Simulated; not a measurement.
# MnH2O3: one candidate of a structure search, part 3 of 4

Aim: relax a trial structure of MnH2O3 and see where it ends.

DFT PBE, scalar-relativistic, plane waves, PAW. The steps go on from the part before.

### 4 Full relaxation

The end of the coarse run is made exact in the group found at a tolerance of 0.06 Å and reduced to its primitive cell.

The input, input.yaml:

```yaml
crystal:
  lattice:
    - [2.4285663334, 1.4021334263, 2.5841030664]
    - [-2.4285663334, 1.4021334263, 2.5841030664]
    - [0.0, -2.8042668527, 2.5841030664]
  atoms:
    - { symbol: Mn, position: [0.5, 0.5, 0.5], spin: 2.64 }
    - { symbol: H, position: [0.2660389706, 0.2660389706, 0.2660389706] }
    - { symbol: H, position: [0.7339610294, 0.7339610294, 0.7339610294] }
    - { symbol: O, position: [0.5, 0.0, 0.5] }
    - { symbol: O, position: [0.0, 0.5, 0.5] }
    - { symbol: O, position: [0.5, 0.5, 0.0] }
basis:
  ecutwfc: 420
kpoints:
  mp_grid: { grid: [12, 12, 12] }
hamiltonian:
  xc: pbe
scf:
  occupations: { method: gaussian, width: 0.1 }
output:
  forces: true
  stress: true
  eigenvalues: true
  populations: true
magnetization:
  spin_polarized: true
relax:
  adjacent_minimum: "off"
  f_tol: 0.01
  max_steps: 80
  cell: { stress_tol: 0.05 }
```

On the command line:

```sh
dft run input.yaml --threads 1 --pin off --max-ram 2560MiB --backend cpu --events-out ev --progress --plain --runs-dir out
```

Log:

```text
Warning: RAYON_NUM_THREADS=1 ignored (pool sized by the plan → 1); use --threads N
Engine: dft, x86_64-unknown-linux-gnu
Pseudopotentials: kind: paw
Pseudopotential: Mn, paw, valence charge 15, recommended cutoff 420 eV (normal), Mn.paw
Pseudopotential: H, paw, valence charge 1, recommended cutoff 420 eV (normal), H.paw
Pseudopotential: O, paw, valence charge 6, recommended cutoff 420 eV (normal), O.paw
Functional definition: PBE
  parameter kappa = 0.804
  parameter beta = 0.06672455060314922
  exchange = pbe_x(kappa = kappa, mu = beta*pi^2/3)
  correlation = pbe_c(beta = beta)
Crystal: 6 atoms, lattice volume = 52.796 Å³
Basis set: ecut = 420 eV, 1017 PW (Γ), exchange–correlation on 54×54×54 points (8 copies of the dense FFT grid, shifted against one another)
Bands: 25, of which v1, the nominal top of the filled ones, is band 18 counted from 1 (17 counted from 0)
Symmetry: 12 space group operations
Space group: R-3m (ITA 166), of the structure as read, at distance tolerance 3.8e-5 Å
Magnetic group: BNS 166.97 (UNI 1327), of the structure as read, at distance tolerance 3.8e-5 Å
k-points: 189 of 1728
Non-local potential: Mn, projectors of the file, l = 0: 3, l = 1: 2, l = 2: 3, l = 3: 1
Non-local potential: H, projectors of the file, l = 0: 2, l = 1: 1
Non-local potential: O, projectors of the file, l = 0: 2, l = 1: 2, l = 2: 1
PAW form: soft (Blöchl's): semilocal exchange-correlation on the pseudo side does not see the compensation charge
PAW one-centre angular grid: Mn, 590 points (default); XC on 64 Gauss nodes
PAW one-centre angular grid: H, 110 points (default); XC on 64 Gauss nodes
PAW one-centre angular grid: O, 110 points (default); XC on 64 Gauss nodes
Initial density: superposition of atomic densities (chi_scale 0.1, normalization cell, long waves kept (reshape's long-wave potential 0.01 eV rms))
Starting moments: Σ|m| = 2.64 μB on 1 of 6 sites
Initial wavefunctions: pseudopotential atomic-orbital guess
Functional: x = pbe(κ = 0.804, μ = 0.2195149727645171), c = pbe(β = 0.06672455060314922)
SCF iter   1: F=—  HF=-5627.967636 eV  |F-HF|=—  |Δ(HF+E_count)|=         —  Δρ=1.09e-1 (↑1.09e-1 ↓4.30e-2)  dr2=1.16e1  dr2_m=7.22e-1  M=3.039 μB ∫|m|=3.140 μB  β_m=0.30  ethr=3.10e-3  ⟨swp⟩=5.6  Hψ=40771  notcnv=0
Mixer restart at iter 1: flushing history
preconditioner: auto → Kerker (q_TF=auto, 2.548 Å⁻¹)  [metal: Δε(μ)=0.001 eV  Ē_g=12.360 eV  σ=0.100 eV  W_gap=0.01  n_scr=14 (ndim 8)  ℏωp=26.6 eV  f_vac=0.073  D(μ)=4.63/eV (n_scr^D=50)]
spin=Collinear: Kerker preconditioning applied to the charge; magnetization (m = ρ↑ − ρ↓) channel mixes plain (no charge-response kernel on spin).
SCF iter   2: F=—  HF=-5628.547066 eV  |F-HF|=—  |Δ(HF+E_count)|=   5.79e-1  Δρ=4.85e-2 (↑4.85e-2 ↓2.04e-2)  dr2=2.33e0  dr2_m=2.70e-1  M=3.046 μB ∫|m|=3.151 μB  β_m=0.38  ethr=3.10e-3  ⟨swp⟩=3.0  Hψ=22350  notcnv=0  defer=834
SCF iter   3: F=—  HF=-5628.313138 eV  |F-HF|=—  |Δ(HF+E_count)|=   2.34e-1  Δρ=2.63e-2 (↑2.63e-2 ↓1.46e-2)  dr2=9.39e-1  dr2_m=9.01e-2  M=3.120 μB ∫|m|=3.230 μB  β_m=0.55  ethr=3.10e-3  ⟨swp⟩=2.1  Hψ=14614  notcnv=0  defer=826
SCF iter   4: F=—  HF=-5628.090493 eV  |F-HF|=—  |Δ(HF+E_count)|=   2.23e-1  Δρ=1.06e-2 (↑1.06e-2 ↓7.06e-3)  dr2=1.42e-1  dr2_m=7.72e-3  M=3.226 μB ∫|m|=3.342 μB  β_m=0.77  ethr=2.68e-3  ⟨swp⟩=3.0  Hψ=16940  notcnv=0  defer=756
SCF iter   5: F=—  HF=-5628.129706 eV  |F-HF|=—  |Δ(HF+E_count)|=         —  Δρ=6.95e-3 (↑6.95e-3 ↓3.92e-3)  dr2=5.83e-2  dr2_m=1.82e-3  M=3.270 μB ∫|m|=3.379 μB  β_m=0.77  ethr=4.04e-4  ⟨swp⟩=2.8  Hψ=17475  notcnv=0  defer=729
Mixer restart at iter 5: flushing history
SCF iter   6: F=—  HF=-5628.141603 eV  |F-HF|=—  |Δ(HF+E_count)|=   1.19e-2  Δρ=5.53e-3 (↑5.53e-3 ↓3.18e-3)  dr2=2.25e-2  dr2_m=3.49e-3  M=3.330 μB ∫|m|=3.437 μB  β_m=0.66  ethr=1.67e-4  ⟨swp⟩=2.0  Hψ=17876  notcnv=0  defer=729
SCF iter   7: F=—  HF=-5628.142544 eV  |F-HF|=—  |Δ(HF+E_count)|=   9.41e-4  Δρ=1.41e-3 (↑1.36e-3 ↓1.41e-3)  dr2=6.21e-3  dr2_m=1.69e-4  M=3.306 μB ∫|m|=3.414 μB  β_m=0.83  ethr=6.42e-5  ⟨swp⟩=2.1  Hψ=17742  notcnv=0  defer=724
SCF iter   8: F=—  HF=-5628.149644 eV  |F-HF|=—  |Δ(HF+E_count)|=   7.10e-3  Δρ=7.67e-4 (↑7.67e-4 ↓6.49e-4)  dr2=2.04e-3  dr2_m=1.66e-5  M=3.318 μB ∫|m|=3.425 μB  β_m=0.92  ethr=1.77e-5  ⟨swp⟩=2.1  Hψ=14715  notcnv=0  defer=727
SCF iter   9: F=—  HF=-5628.151115 eV  |F-HF|=—  |Δ(HF+E_count)|=   1.47e-3  Δρ=1.03e-3 (↑1.03e-3 ↓6.79e-4)  dr2=8.49e-4  dr2_m=9.48e-5  M=3.306 μB ∫|m|=3.413 μB  β_m=0.96  ethr=5.84e-6  ⟨swp⟩=2.2  Hψ=15750  notcnv=0  defer=727
SCF iter  10: F=—  HF=-5628.151299 eV  |F-HF|=—  |Δ(HF+E_count)|=   1.84e-4  Δρ=4.94e-4 (↑4.94e-4 ↓3.84e-4)  dr2=2.75e-4  dr2_m=1.76e-5  M=3.307 μB ∫|m|=3.414 μB  β_m=0.98  ethr=2.43e-6  ⟨swp⟩=1.6  Hψ=11078  notcnv=0  defer=727
SCF iter  11: F=—  HF=-5628.151340 eV  |F-HF|=—  |Δ(HF+E_count)|=   4.19e-5  Δρ=5.78e-5 (↑5.78e-5 ↓3.77e-5)  dr2=3.16e-6  dr2_m=1.77e-7  M=3.309 μB ∫|m|=3.416 μB  β_m=0.93  ethr=7.86e-7  ⟨swp⟩=2.6  Hψ=15043  notcnv=0  defer=727
SCF iter  12: F=—  HF=-5628.151412 eV  |F-HF|=—  |Δ(HF+E_count)|=   7.14e-5  Δρ=1.50e-5 (↑1.50e-5 ↓1.13e-5)  dr2=3.52e-7  dr2_m=9.78e-9  M=3.309 μB ∫|m|=3.416 μB  β_m=0.97  ethr=9.04e-9  ⟨swp⟩=2.0  Hψ=14386  notcnv=0  defer=727
SCF iter  13: F=—  HF=-5628.151413 eV  |F-HF|=—  |Δ(HF+E_count)|=   1.18e-6  Δρ=3.27e-6 (↑3.27e-6 ↓3.15e-6)  dr2=2.30e-8  dr2_m=9.91e-10  M=3.309 μB ∫|m|=3.416 μB  β_m=0.98  ethr=1.00e-9  ⟨swp⟩=2.0  Hψ=14143  notcnv=0  defer=727
SCF iter  14: F=-5628.151413 eV  HF=-5628.151413 eV  |F-HF|=6.14e-8  |Δ(HF+E_count)|=   6.57e-8  Δρ=6.08e-6 (↑6.08e-6 ↓5.99e-6)  dr2=6.95e-8  dr2_m=1.44e-9  M=3.308 μB ∫|m|=3.416 μB  ethr=6.56e-11  ⟨swp⟩=7.7  Hψ=42109  notcnv=0
SCF 1 converged in 14 iterations: F = -5628.151413 eV  dr2 = 6.95e-8
relax step   1: F+E_penalty+E_count = -5628.15141299 eV  Δ(F+E_penalty+E_count) = +0.000e0 eV  max|allowed force component| = 1.023e-3 eV/Å  Δτ_max = 0.0000 Å  P = -0.052 GPa  Ω = 52.796 Å³  (14 SCF iters, dr2 threshold 1.00e-7 eV, accepted)
Crystal: 6 atoms, lattice volume = 52.798 Å³
Initial density: handed on by an earlier stage of this run
Starting moments: Σ|m| = 2.64 μB on 1 of 6 sites; this step starts from the density that it was given
Initial wavefunctions: those handed on with the density
iter 1 solved again at ethr=7.26e-8 eV; its pass at ethr=3.10e-3 eV (dr2=2.54e-5 eV) is discarded
SCF iter   1: F=—  HF=-5628.151545 eV  |F-HF|=—  |Δ(HF+E_count)|=         —  Δρ=3.25e-4 (↑3.25e-4 ↓1.60e-4)  dr2=2.70e-5  dr2_m=2.15e-5  M=3.303 μB ∫|m|=3.411 μB  β_m=0.65  ethr=7.26e-8  ⟨swp⟩=2.1  Hψ=43496  notcnv=0
preconditioner: auto → none  [metal: Δε(μ)=0.006 eV  Ē_g=12.478 eV  σ=0.100 eV  W_gap=0.03  n_scr=6 (ndim 8)  ℏωp=26.6 eV  f_vac=0.168  D(μ)=1.29/eV (n_scr^D=6)]
SCF iter   2: F=—  HF=-5628.151540 eV  |F-HF|=—  |Δ(HF+E_count)|=   4.87e-6  Δρ=1.36e-4 (↑1.36e-4 ↓1.12e-4)  dr2=2.23e-5  dr2_m=6.74e-7  M=3.305 μB ∫|m|=3.412 μB  β_m=0.39  ethr=7.26e-8  ⟨swp⟩=2.0  Hψ=15981  notcnv=0
SCF iter   3: F=—  HF=-5628.151541 eV  |F-HF|=—  |Δ(HF+E_count)|=   7.85e-8  Δρ=7.80e-5 (↑7.80e-5 ↓7.06e-5)  dr2=4.31e-7  dr2_m=2.24e-6  M=3.304 μB ∫|m|=3.411 μB  β_m=0.55  ethr=6.38e-8  ⟨swp⟩=2.1  Hψ=15442  notcnv=0
SCF iter   4: F=—  HF=-5628.151544 eV  |F-HF|=—  |Δ(HF+E_count)|=   2.98e-6  Δρ=2.74e-5 (↑1.15e-5 ↓2.74e-5)  dr2=2.53e-7  dr2_m=1.64e-7  M=3.304 μB ∫|m|=3.411 μB  β_m=0.77  ethr=1.23e-9  ⟨swp⟩=2.0  Hψ=15957  notcnv=0
SCF iter   5: F=—  HF=-5628.151545 eV  |F-HF|=—  |Δ(HF+E_count)|=   1.01e-6  Δρ=1.32e-5 (↑1.32e-5 ↓7.89e-6)  dr2=1.28e-7  dr2_m=1.36e-8  M=3.304 μB ∫|m|=3.411 μB  β_m=0.72  ethr=7.23e-10  ⟨swp⟩=2.0  Hψ=15528  notcnv=0
SCF iter   6: F=-5628.151545 eV  HF=-5628.151545 eV  |F-HF|=1.38e-8  |Δ(HF+E_count)|=   2.51e-8  Δρ=5.62e-6 (↑2.32e-6 ↓5.62e-6)  dr2=1.89e-8  dr2_m=4.55e-9  M=3.304 μB ∫|m|=3.411 μB  ethr=3.64e-10  ⟨swp⟩=2.0  Hψ=31340  notcnv=0
SCF 2 converged in 6 iterations: F = -5628.151545 eV  dr2 = 1.89e-8
relax step   2: F+E_penalty+E_count = -5628.15154454 eV  Δ(F+E_penalty+E_count) = -1.316e-4 eV  max|allowed force component| = 7.391e-3 eV/Å  Δτ_max = 0.0009 Å  P = -0.085 GPa  Ω = 52.798 Å³  energy of the carried Pulay correction = -2.924e-5 eV  (6 SCF iters, dr2 threshold 4.44e-7 eV, accepted)
Crystal: 6 atoms, lattice volume = 52.698 Å³
iter 1 solved again at ethr=3.99e-7 eV; its pass at ethr=3.10e-3 eV (dr2=1.40e-4 eV) is discarded
SCF iter   1: F=—  HF=-5628.152020 eV  |F-HF|=—  |Δ(HF+E_count)|=         —  Δρ=6.03e-4 (↑6.03e-4 ↓3.64e-4)  dr2=1.46e-4  dr2_m=6.97e-5  M=3.293 μB ∫|m|=3.400 μB  β_m=0.65  ethr=3.99e-7  ⟨swp⟩=2.1  Hψ=43719  notcnv=0
preconditioner: auto → none  [metal: Δε(μ)=0.005 eV  Ē_g=12.487 eV  σ=0.100 eV  W_gap=0.03  n_scr=6 (ndim 8)  ℏωp=26.6 eV  f_vac=0.168  D(μ)=1.27/eV (n_scr^D=6)]
SCF iter   2: F=—  HF=-5628.152022 eV  |F-HF|=—  |Δ(HF+E_count)|=   2.19e-6  Δρ=3.14e-4 (↑3.14e-4 ↓2.36e-4)  dr2=1.21e-4  dr2_m=1.82e-6  M=3.296 μB ∫|m|=3.403 μB  β_m=0.37  ethr=3.99e-7  ⟨swp⟩=2.0  Hψ=16088  notcnv=0
SCF iter   3: F=—  HF=-5628.152024 eV  |F-HF|=—  |Δ(HF+E_count)|=   1.87e-6  Δρ=1.38e-4 (↑1.38e-4 ↓1.33e-4)  dr2=2.95e-6  dr2_m=7.34e-6  M=3.294 μB ∫|m|=3.401 μB  β_m=0.60  ethr=3.47e-7  ⟨swp⟩=2.4  Hψ=14853  notcnv=0
SCF iter   4: F=—  HF=-5628.152051 eV  |F-HF|=—  |Δ(HF+E_count)|=   2.74e-5  Δρ=5.80e-5 (↑2.34e-5 ↓5.80e-5)  dr2=2.74e-6  dr2_m=3.55e-7  M=3.295 μB ∫|m|=3.401 μB  β_m=0.76  ethr=8.44e-9  ⟨swp⟩=2.0  Hψ=15741  notcnv=0
SCF iter   5: F=—  HF=-5628.152057 eV  |F-HF|=—  |Δ(HF+E_count)|=   5.31e-6  Δρ=3.44e-5 (↑2.24e-5 ↓3.44e-5)  dr2=6.42e-7  dr2_m=2.02e-7  M=3.294 μB ∫|m|=3.401 μB  β_m=0.74  ethr=7.83e-9  ⟨swp⟩=2.0  Hψ=15991  notcnv=0
SCF iter   6: F=—  HF=-5628.152058 eV  |F-HF|=—  |Δ(HF+E_count)|=   9.58e-7  Δρ=9.92e-6 (↑9.92e-6 ↓4.73e-6)  dr2=3.37e-8  dr2_m=1.61e-8  M=3.295 μB ∫|m|=3.401 μB  β_m=0.79  ethr=1.83e-9  ⟨swp⟩=2.2  Hψ=15099  notcnv=0
SCF iter   7: F=-5628.152058 eV  HF=-5628.152058 eV  |F-HF|=7.47e-9  |Δ(HF+E_count)|=   5.06e-9  Δρ=3.41e-6 (↑2.21e-6 ↓3.41e-6)  dr2=8.98e-9  dr2_m=1.98e-9  M=3.295 μB ∫|m|=3.401 μB  ethr=9.62e-11  ⟨swp⟩=1.9  Hψ=27898  notcnv=0
SCF 3 converged in 7 iterations: F = -5628.152058 eV  dr2 = 8.98e-9
relax step   3: F+E_penalty+E_count = -5628.15205770 eV  Δ(F+E_penalty+E_count) = -5.132e-4 eV  max|allowed force component| = 1.790e-3 eV/Å  Δτ_max = 0.0034 Å  P = +0.128 GPa  Ω = 52.698 Å³  energy of the carried Pulay correction = +4.291e-4 eV  (7 SCF iters, dr2 threshold 1.25e-7 eV, accepted)
[... 11 lines left out ...]
relax step   4: F+E_penalty+E_count = -5628.15181442 eV  Δ(F+E_penalty+E_count) = +2.433e-4 eV  max|allowed force component| = 9.727e-5 eV/Å  Δτ_max = 0.0008 Å  P = -0.019 GPa  Ω = 52.754 Å³  energy of the carried Pulay correction = +1.657e-4 eV  (7 SCF iters, dr2 threshold 4.21e-8 eV, accepted)
Initial wavefunctions: pseudopotential atomic-orbital guess (no wavefunctions were taken with the density)
iter 1 solved again at ethr=9.77e-8 eV; its pass at ethr=3.10e-3 eV (dr2=3.42e-5 eV) is discarded
SCF iter   1: F=—  HF=-5628.151654 eV  |F-HF|=—  |Δ(HF+E_count)|=         —  Δρ=2.11e-5 (↑2.06e-5 ↓2.11e-5)  dr2=4.06e-8  dr2_m=2.29e-9  M=3.298 μB ∫|m|=3.404 μB  β_m=0.65  ethr=9.77e-8  ⟨swp⟩=3.0  Hψ=62993  notcnv=0
preconditioner: auto → none  [metal: Δε(μ)=0.005 eV  Ē_g=12.480 eV  σ=0.100 eV  W_gap=0.03  n_scr=6 (ndim 8)  ℏωp=26.6 eV  f_vac=0.168  D(μ)=1.28/eV (n_scr^D=6)]
SCF iter   2: F=—  HF=-5628.151675 eV  |F-HF|=—  |Δ(HF+E_count)|=   2.13e-5  Δρ=7.75e-6 (↑7.46e-6 ↓7.75e-6)  dr2=1.07e-8  dr2_m=5.22e-10  M=3.298 μB ∫|m|=3.404 μB  β_m=0.56  ethr=1.16e-10  ⟨swp⟩=2.0  Hψ=15989  notcnv=0
SCF iter   3: F=—  HF=-5628.151677 eV  |F-HF|=—  |Δ(HF+E_count)|=   2.34e-6  Δρ=3.47e-6 (↑3.47e-6 ↓3.43e-6)  dr2=1.36e-9  dr2_m=1.30e-10  M=3.298 μB ∫|m|=3.404 μB  β_m=0.59  ethr=3.05e-11  ⟨swp⟩=2.1  Hψ=14342  notcnv=0
SCF iter   4: F=—  HF=-5628.151678 eV  |F-HF|=—  |Δ(HF+E_count)|=   6.03e-7  Δρ=5.59e-7 (↑5.59e-7 ↓3.94e-7)  dr2=2.80e-10  dr2_m=3.48e-11  M=3.298 μB ∫|m|=3.404 μB  β_m=0.53  ethr=3.87e-12  ⟨swp⟩=2.0  Hψ=14550  notcnv=0
SCF iter   5: F=—  HF=-5628.151678 eV  |F-HF|=—  |Δ(HF+E_count)|=  2.98e-10  Δρ=2.53e-7 (↑1.76e-7 ↓2.53e-7)  dr2=2.98e-11  dr2_m=1.39e-11  M=3.298 μB ∫|m|=3.404 μB  β_m=0.76  ethr=1.00e-12  ⟨swp⟩=2.3  Hψ=14101  notcnv=0
SCF iter   6: F=—  HF=-5628.151678 eV  |F-HF|=—  |Δ(HF+E_count)|=  3.54e-10  Δρ=9.61e-8 (↑4.78e-8 ↓9.61e-8)  dr2=2.79e-12  dr2_m=2.06e-12  M=3.298 μB ∫|m|=3.404 μB  β_m=0.88  ethr=1.00e-12  ⟨swp⟩=2.0  Hψ=11847  notcnv=0
SCF iter   7: F=-5628.151678 eV  HF=-5628.151678 eV  |F-HF|=9.09e-13  |Δ(HF+E_count)|=  1.46e-11  Δρ=2.68e-8 (↑1.02e-8 ↓2.68e-8)  dr2=6.43e-13  dr2_m=8.16e-14  M=3.298 μB ∫|m|=3.404 μB  ethr=1.00e-12  ⟨swp⟩=2.3  Hψ=27281  notcnv=0
SCF 5 converged in 7 iterations: F = -5628.151678 eV  dr2 = 6.43e-13
relax step   5: F+E_penalty+E_count = -5628.15167786 eV  Δ(F+E_penalty+E_count) = +1.366e-4 eV  max|allowed force component| = 1.302e-4 eV/Å  Δτ_max = 0.0000 Å  P = -0.023 GPa  Ω = 52.754 Å³  stress off target by 4.38e-2 GPa  SCF on the basis re-selected at this cell (its energy is not comparable with the rows above)  (7 SCF iters)
basis re-selected at this cell: Δ(F+E_penalty+E_count) = +1.366e-4 eV, ΔP = -0.004 GPa vs the last step (what re-selecting the basis moved, of the pressure what is left beyond the Pulay correction that the steps carried, after the strain that the cell walked since its last selection, with what the two solves' SCF thresholds leave and, on support functions, any second-order correction that the steps lacked; it is no measure of the basis error at this ecutwfc). This SCF's stress stands 4.38e-2 GPa from its target on what of the cell is left free (relax.cell.stress_tol is 5.00e-2 GPa) and its largest allowed force component is 1.30e-4 eV/Å (relax.f_tol is 1.00e-2 eV/Å): within both
SCF converged after 7 iterations
Magnetization: 3.2975 μB (19.1488 up, 15.8512 down)
Absolute magnetization: 3.4177 μB (∫|ρ↑−ρ↓|, with the PAW one-centre terms)
Spin contamination: 0.0391 ħ² per cell (⟨S²⟩ above its minimum at these occupations)
Per-site moments (μB) at R_I (Å): [(2.3765039309545495, 0.7475646011485187), (0.002102524757813413, 0.6179379662449582), (0.002102524757813351, 0.6179379662449582), (0.11582338556695461, 0.6179379662449582), (0.11582338556695453, 0.6179379662449582), (0.11582338556695457, 0.6179379662449582)]
Free energy (F): -5628.151678 eV
Harris-Foulkes:  -5628.151678 eV  (|F-HF|=9.09e-13)
Internal energy: -5628.145260 eV  (E = F + TS)
E sigma→0 (E₀):  -5628.148469 eV
Entropy (-TS):   -0.006418 eV (-1.070 meV/atom)
Fermi energy:    5.331309 eV
--- Per-component energies (eV) ---
  E_band       = -447.389771
  E_kinetic    = 845.478410
  E_local      = -4133.468368  (includes V_loc(G=0)·N_el)
  E_nonlocal   = 385.607599
  E_hartree    = 1649.747524
  E_xc         = -349.616535
  E_vxc        = -446.887987  (∫ρ·V_xc dr)
  E_paw        = -1770.138626  (= ΣΔE_a)
  E_vpaw       = -397.620389  (= ΣTr[D̂ρ^β])
  E_aug_tail   = 0.005875  (compensation charges beyond the density's cutoff)
  E_ewald      = -2255.761139
  E_smearing   = -0.006418  (= −TS)
  E_closure    = -0.000000  (closes the sum)
  Σ components = -5628.151678   (vs F -5628.151678, Δ=0.00e0)
--- Forces (eV/Å), atoms counted from 1 ---
  atom   1  Mn     0.00000000     0.00000000    -0.00000000
  atom   2  H      0.00000000     0.00000000    -0.00013025
  atom   3  H      0.00000000    -0.00000000     0.00013025
  atom   4  O     -0.00000000     0.00000000    -0.00000000
  atom   5  O     -0.00000000     0.00000000    -0.00000000
  atom   6  O     -0.00000000     0.00000000     0.00000000
  max |Σ_I F_I| component: 2.71e-20 eV/Å
--- Stress (GPa, compression-positive) ---
       -0.012928       0.000000       0.000000
        0.000000      -0.012928       0.000000
        0.000000       0.000000      -0.043797
  P = ⅓ Tr σ = -0.0232 GPa (-0.232 kbar)
--- Band table (eV; the first three rows and the last of 378) ---
  k-point 0 ↑: bands = ["-76.2945", "-45.2166", "-44.8909", "-44.8909", "-14.4699", "-12.0263", "-12.0263", "-3.6265", "1.1536", "1.1536", "2.0110", "2.6742", "2.8490", "2.8490", "2.8775", "2.8775", "4.5045", "4.5045", "4.7188", "4.7188", "4.8696", "7.9460", "13.4691", "15.2392", "17.0938"]
  k-point 1 ↑: bands = ["-76.2945", "-45.2168", "-44.8911", "-44.8909", "-14.4343", "-12.0533", "-12.0255", "-3.5701", "1.0240", "1.1643", "1.8600", "2.5561", "2.6545", "2.7724", "2.9992", "3.0304", "4.2017", "4.5235", "4.7183", "4.8737", "5.1802", "8.1556", "13.5089", "15.1231", "17.1798"]
  k-point 2 ↑: bands = ["-76.2945", "-45.2172", "-44.8916", "-44.8908", "-14.3320", "-12.1320", "-12.0234", "-3.4016", "0.6622", "1.1968", "1.4735", "2.3130", "2.4396", "2.7387", "3.0876", "3.1212", "4.0332", "4.5730", "4.7169", "4.8978", "5.7900", "8.6885", "13.5805", "14.8919", "17.3988"]
  k-point 188 ↓: bands = ["-73.1537", "-42.2392", "-41.8052", "-41.8052", "-13.2787", "-11.4985", "-11.4985", "-4.5024", "-0.5627", "-0.2430", "-0.2430", "1.0353", "1.0353", "4.9834", "4.9834", "5.8386", "7.3657", "7.8065", "7.8325", "7.8325", "10.5671", "10.5671", "14.8917", "15.0391", "18.2433"]
--- Relaxed structure (4 steps of the walk, 4 accepted, 1 SCFs on fresh bases) ---
  F+E_penalty+E_count = -5628.15167786 eV   max|allowed force component| = 1.302e-4 eV/Å   (the final SCF, on the basis selected at the relaxed cell)
  cell:  # Å, volume = 52.7536 Å³
    - [2.4309135900956176, 1.4034886156018032, 2.577048351183667]
    - [-2.4309135900956176, 1.4034886156018032, 2.577048351183667]
    - [-7.892423930369607e-35, -2.80697723125347, 2.5770483511565105]
  atoms:
    - { symbol: Mn, position: [0.49999999999999994, 0.49999999999999994, 0.49999999999999994] }
    - { symbol: H, position: [0.26558739896620187, 0.26558739896620187, 0.2655873989662018] }
    - { symbol: H, position: [0.734412601033798, 0.734412601033798, 0.734412601033798] }
    - { symbol: O, position: [0.5, -5.551115123125783e-17, 0.49999999999999994] }
    - { symbol: O, position: [-5.551115123125783e-17, 0.5, 0.49999999999999994] }
    - { symbol: O, position: [0.49999999999999994, 0.49999999999999994, 0.0] }
--- Löwdin populations: 6 sites ---
  site symbol       q [e]    m [muB]
     0     Mn     13.6353     2.7048
     1      H      0.6407     0.0086
     2      H      0.6407     0.0086
     3      O      6.6408     0.1865
     4      O      6.6408     0.1865
     5      O      6.6408     0.1865
  spilling = 0.004595 (of n_electrons = 35.000000)
```

Wall time 79 s (1 thread of Intel Xeon 6975P-C (Granite Rapids), shared host); peak memory 0.66 GiB.

The steps of the relaxation:

```csv
step,energy from step 1 (eV/cell),largest force component (eV/Å),pressure (GPa),volume (Å³)
1,0.0000,0.0010,-0.05,52.80
2,-0.0001,0.0074,-0.09,52.80
3,-0.0006,0.0018,0.13,52.70
4,-0.0004,0.0001,-0.02,52.75
5,-0.0003,0.0001,-0.02,52.75
```

Step 1 is the start. Step 5 repeats the geometry before it on a plane-wave basis chosen anew for that cell, so its energy need not be comparable with the rows above.

Lengths and angles in the start's conventional setting:

|  | before | after | change |
| --- | --- | --- | --- |
| a (Å) | 4.857 | 4.862 | +0.1 % |
| b (Å) | 4.857 | 4.862 | +0.1 % |
| c (Å) | 7.752 | 7.731 | -0.3 % |
| volume (Å³/atom) | 8.80 | 8.79 | -0.1 % |
| shortest distance (Å) | 1.496 | 1.498 | +0.1 % |
| space group (0.01 Å) | R-3m | R-3m | same |

Forces and stress were held to the start's 12 operations: a distortion of lower symmetry was not tested.

By site:

```tsv
atom	moment in the atom's sphere (μB)	Löwdin electrons
Mn1	2.38	13.64
H2	0.00	0.64
H3	0.00	0.64
O4	0.12	6.64
O5	0.12	6.64
O6	0.12	6.64
```

The Löwdin counts miss 0.16 of the 35 electrons, which the atomic orbitals do not span, so they are no charges.

(Part 3 of 4 ends here.)
